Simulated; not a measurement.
**The cluster TaSi₇: the relaxed shape and its frontier levels**

What does the cluster TaSi₇ look like as a doublet, and where do its frontier electrons sit?

Computed with an electronic-structure code, Gaussian basis. Level: UKS PBE0-D4/def2-TZVP.

Plan: a search for the lowest solution at PBE-D4/def2-SVP; a single point at PBE0-D4/def2-TZVP.

2 further runs of the same task are left out: 2 set aside as unsound or not needed.

### 1 The structure

The geometry is that of the doublet, from an earlier relaxation (PBE-D4/def2-SVP). At that level it is the lowest of the isomers that a small search found.

8 atoms, charge 0, spin multiplicity 2.

Atoms are counted from 1 here; the program's logs count them from 0.

Bond lengths: Ta1–Si2 2.472 Å, Ta1–Si5 2.779 Å, Ta1–Si6 2.472 Å, Ta1–Si8 2.459 Å, Si2–Si5 2.394 Å, Si2–Si6 2.475 Å, Si3–Si4 2.283 Å, Si3–Si5 2.391 Å, Si3–Si6 2.448 Å, Si3–Si7 2.528 Å, Si3–Si8 2.647 Å, Si4–Si7 2.302 Å, Si5–Si6 2.604 Å, Si5–Si8 2.488 Å, Si6–Si7 2.369 Å, Si6–Si8 2.603 Å. Angles: Si2–Ta1–Si5 53.9°, Si2–Ta1–Si6 60.1°, Si2–Ta1–Si8 105.1°, Si5–Ta1–Si6 59.1°, Si5–Ta1–Si8 56.3°, Si6–Ta1–Si8 63.7°, Ta1–Si2–Si5 69.6°, Ta1–Si2–Si6 60.0°, Si5–Si2–Si6 64.6°, Si4–Si3–Si5 162.7°, Si4–Si3–Si6 113.7°, Si4–Si3–Si7 56.9°, Si4–Si3–Si8 137.1°, Si5–Si3–Si6 65.1°, Si5–Si3–Si7 118.9°, Si5–Si3–Si8 58.9°, Si6–Si3–Si7 56.8°, Si6–Si3–Si8 61.3° and more.

Ta takes a core potential in the def2 sets. No spin-orbit coupling is included.

Bonds by kind at the end (by distance):

| bond | count | shortest (Å) | longest (Å) |
| --- | --- | --- | --- |
| Si–Si | 12 | 2.283 | 2.647 |
| Si–Ta | 4 | 2.459 | 2.779 |

### 2 Searching for the lowest solution, PBE-D4/def2-SVP

start.molden holds the orbitals of an earlier run on this state, given as this run's starting guess.

Input file in.yaml:

```yaml
crystal:
  periodic: [false, false, false]
  atoms:
    - {symbol: Ta, position_ang: [-1.918844, 1.592404, -1.082262]}
    - {symbol: Si, position_ang: [0.072152, 1.093356, -2.459894]}
    - {symbol: Si, position_ang: [1.002799, -0.273381, 1.111342]}
    - {symbol: Si, position_ang: [1.743036, -2.275308, 1.920762]}
    - {symbol: Si, position_ang: [0.725795, 1.683623, -0.233581]}
    - {symbol: Si, position_ang: [-0.638732, -0.485893, -0.692032]}
    - {symbol: Si, position_ang: [0.228981, -2.501554, 0.201032]}
    - {symbol: Si, position_ang: [-1.215197, 1.166743, 1.234633]}
basis:
  gaussian: {orbitals: def2-SVP, initial_orbitals: start.molden}
magnetization: {spin_polarized: true, initial_magnetization: 1}
hamiltonian: {xc: pbe, dispersion: d4}
output: {orbitals: {seedname: orbitals}}
```

Started as:

```
> dft run in.yaml --threads 4 --pin off --events-out ev --progress --plain --max-ram 6963MiB
```

Standard output:

```text
Functional definition: PBE
  name "PBE"
  cite "Perdew, Burke & Ernzerhof, Phys. Rev. Lett. 77, 3865 (1996) doi:10.1103/PhysRevLett.77.3865"
  parent pbe
  parameter kappa = 0.804
  parameter beta = 0.06672455060314922
  exchange = pbe_x(kappa = kappa, mu = beta*pi^2/3)
  correlation = pbe_c(beta = beta)
1676 factors; their error is unknown
mean field evaluation 1: about -56648.2376 eV, gradient 1.3e-1 eV
mean field evaluation 2: about -56648.0236 eV, gradient 4.2e-4 eV
mean field evaluation 4: about -56648.0236 eV, gradient 1.3e-5 eV
mean field evaluation 8: about -56595.7001 eV, gradient 8.7e1 eV
mean field evaluation 16: about -56646.2361 eV, gradient 8.6e0 eV
mean field evaluation 32: about -56645.9096 eV, gradient 6.7e0 eV
mean field evaluation 64: about -56647.3928 eV, gradient 3.6e-1 eV
mean field -56648.02364856 eV, -2081.7764716749 hartree, gradient 1.3e-5 eV, S^2 0.769679; 9 other end points of the search recorded, 0 dependent functions left out
reference -56648.02369257 eV, -2081.7764732923 hartree; 56, 55 occupied and 102, 103 virtual orbitals, 1676 factors
Total energy: -56648.75299069 eV, -2081.8032745039 hartree
```

Run time: 25 s. Hardware: 4 threads of Arm Neoverse V1, shared host.

HOMO -4.57 eV, LUMO -3.83 eV (over both spins); ⟨S²⟩ 0.770 (pure: 0.75).

### 3 Single point, PBE0-D4/def2-TZVP

in.yaml: that of step 2 with these lines changed.

```diff
@@ -12,5 +12,6 @@
 basis:
-  gaussian: {orbitals: def2-SVP, initial_orbitals: start.molden}
+  gaussian: {orbitals: def2-TZVP, initial_orbitals: start.molden}
 magnetization: {spin_polarized: true, initial_magnetization: 1}
-hamiltonian: {xc: pbe, dispersion: d4}
-output: {orbitals: {seedname: orbitals}}
+hamiltonian: {xc: pbe0, dispersion: d4}
+scf: {omitted_lower_state_checks: [starts]}
+output: {forces: true, orbitals: {seedname: orbitals}}
```

Launched as before.

Standard output, cut to the lines that bear on the results:

```text
Functional definition: PBE0
  name "PBE0"
  cite "Adamo & Barone, J. Chem. Phys. 110, 6158 (1999) doi:10.1063/1.478522"
  cite "Perdew, Burke & Ernzerhof, Phys. Rev. Lett. 77, 3865 (1996) doi:10.1103/PhysRevLett.77.3865"
  parent pbe
[...]
2284 factors; their error is unknown
[...]
mean field -56670.13708723 eV, -2082.5891255571 hartree, gradient 2.9e-5 eV, S^2 0.786567; 0 other end points of the search recorded, 0 dependent functions left out
[...]
reference -56670.13712006 eV, -2082.5891267638 hartree; 56, 55 occupied and 243, 244 virtual orbitals, 2284 factors
Total energy: -56670.77364083 eV, -2082.6125184705 hartree
Atom 0 at    -1.918844     1.592404    -1.082262 Å, force     0.551073    -0.299991     0.274360 eV/Å
Atom 1 at     0.072152     1.093356    -2.459894 Å, force    -0.211294    -0.044549     0.447369 eV/Å
Atom 2 at     1.002799    -0.273381     1.111342 Å, force    -0.154220    -0.318911    -0.227535 eV/Å
Atom 3 at     1.743036    -2.275308     1.920762 Å, force    -0.294366     0.268501    -0.313764 eV/Å
Atom 4 at     0.725795     1.683623    -0.233581 Å, force    -0.367895    -0.308779    -0.020263 eV/Å
Atom 5 at    -0.638732    -0.485893    -0.692032 Å, force     0.184130     0.415114     0.138928 eV/Å
Atom 6 at     0.228981    -2.501554     0.201032 Å, force     0.182809     0.304461     0.226126 eV/Å
Atom 7 at    -1.215197     1.166743     1.234633 Å, force     0.109763    -0.015846    -0.525220 eV/Å
Dipole moment:    -0.924740     0.769644    -0.420670 e Å
Checks for a lower state left out: starts
```

It took 56 s on 4 threads of Arm Neoverse V1, shared host; peak memory 1.8 GiB.

HOMO -5.30 eV, LUMO -3.18 eV (over both spins); ⟨S²⟩ 0.787 (pure: 0.75).

Mulliken charges, from this run's orbitals:

| atom | value (e) |
| --- | --- |
| Ta1 | 0.33 |
| Si2 | -0.14 |
| Si3 | 0.04 |
| Si4 | -0.08 |
| Si5 | -0.01 |
| Si6 | 0.06 |
| Si7 | -0.11 |
| Si8 | -0.08 |

Mulliken spin populations:

| atom | value (e) |
| --- | --- |
| Ta1 | 1.12 |
| Si2 | -0.05 |
| Si3 | 0.03 |
| Si4 | -0.05 |
| Si5 | 0.11 |
| Si6 | -0.07 |
| Si7 | -0.01 |
| Si8 | -0.08 |

Largest Mayer bond orders: Ta1–Si2 1.39; Ta1–Si8 1.32; Si4–Si7 1.32; Si3–Si4 1.15; Ta1–Si6 1.05; Si6–Si7 0.83; Si2–Si5 0.78; Si3–Si7 0.78; Si3–Si5 0.75; Ta1–Si5 0.68.

Orbitals, density, ELF and potential are computed afterwards from the orbital file.

Frontier orbitals at PBE0-D4/def2-TZVP (alpha spin), with the share of their density that lies nearest to each atom:

| orbital | energy (eV) | lies on |
| --- | --- | --- |
| HOMO-1 | -5.72 | Ta1 32 %; Si7 20 %; Si4, Si5 about 14 % each |
| HOMO | -5.30 | Ta1 28 %; Si4, Si5, Si7 about 17 % each; Si3, Si8 about 7 % each |
| LUMO | -3.18 | Ta1 65 %; Si6, Si8 about 9 % each; Si2 7 % |

ELF in a plane through or near 4 of the atoms.

Ten even steps from '0' (0.00) to '9' (0.94):
```
0000000000000000000000000000
0000000000001455420000000000
0000000000015898752100000000
0000000000038999975310000000
0000000000048963377520000000
0001222100148817458630000000
0014554221137718558410000000
0046776443234621265320000000
0157887655433456645773000000
0157887776444567637346100000
0035567874456122636785110000
0012346623177284552342110000
0000126366278241673112210000
0000026624189736864333210000
0000026975787666643332100000
0000016999974323221121000000
0000002788631000000000000000
0000000244210000000000000000
0000000000000000000000000000
0000000000000000000000000000
```
The map spans 12.1 Å across and 8.8 Å up, centred on the molecule. Atoms in the plane (x, y in Å): Ta1 (2.6, 0.1), Si6 (0.3, -0.8), Si7 (-2.0, -1.2), Si8 (0.7, 1.8).

log10 of the density (e/Å³) in the same plane.

Ten even steps from ' ' (-4.0) to '@' (2.2):
```
..........            ....::::::::......                
..........          ....::::------::::::..              
............    ....::::----======----::::..            
..................::::--====++++======--::::....        
........::::::::::::--====++++**++++====----::....      
......::::------------==++++**%%##++++====--::::..      
....::------------======++++**@@##**++++====--::::..    
..::::--================++++++**********++====--::..    
..::----====++==========++++++++++****####**==--::....  
..::--====++++++++++++++++++++++++**##**##**++--::::..  
..::----====++++++++++++++++**********####**==----::..  
..::::--====++++**##**++++**%%##**++******++==--::::..  
  ..::----==++++%%@@##++++**##**++++++++++====--::....  
  ....::--====++##%%**++++++++++++++========----::..    
    ..::::--==++++++++++++++++============----::::..    
      ..::----==++++++============----------::::..      
        ..::::----==--------::::::::::::::::....        
        ....::::::--::::::::::::::::::::......          
            ....::::::....................              
                ......                                  
```
The map spans 12.1 Å across and 8.8 Å up, centred on the molecule. Atoms in the plane (x, y in Å): Ta1 (2.6, 0.1), Si6 (0.3, -0.8), Si7 (-2.0, -1.2), Si8 (0.7, 1.8).

On the surface of density 0.002 e/bohr³ the electrostatic potential runs from -0.53 V near Si4 to 4.34 V near Ta1.

The spin density lies nearest to Ta1 65 %; Si5 12 %.

### 4 What came out

| quantity | value |
| --- | --- |
| point group | C1 |
| near neighbours of the metal | Si 2.47, Si 2.78, Si 2.47, Si 2.46 Å |
| HOMO, LUMO at PBE0-D4/def2-TZVP (over both spins) | -5.30, -3.18 eV |
| ⟨S²⟩ | 0.787 |
| charge on the metal (Mulliken, PBE0-D4/def2-TZVP) | +0.33 e |
| spin on the metal (Mulliken) | 1.12 |

**Reading.** The metal has 4 near neighbours by the distance rule, from 2.46 to 2.78 Å. Of 1 unpaired electron, 1.12 sit on the metal by Mulliken's count, more than all: the ligands carry opposite spin. No usable vibrations, so a minimum isn't proven. The alpha HOMO lies nearest to Ta1 28 %; Si4, Si5, Si7 about 17 % each and the alpha LUMO to Ta1 65 %; Si6, Si8 about 9 % each. Whether this spin is the lowest isn't tested here. The point group is read from a loosely relaxed geometry; soft torsions can leave it below the true symmetry.
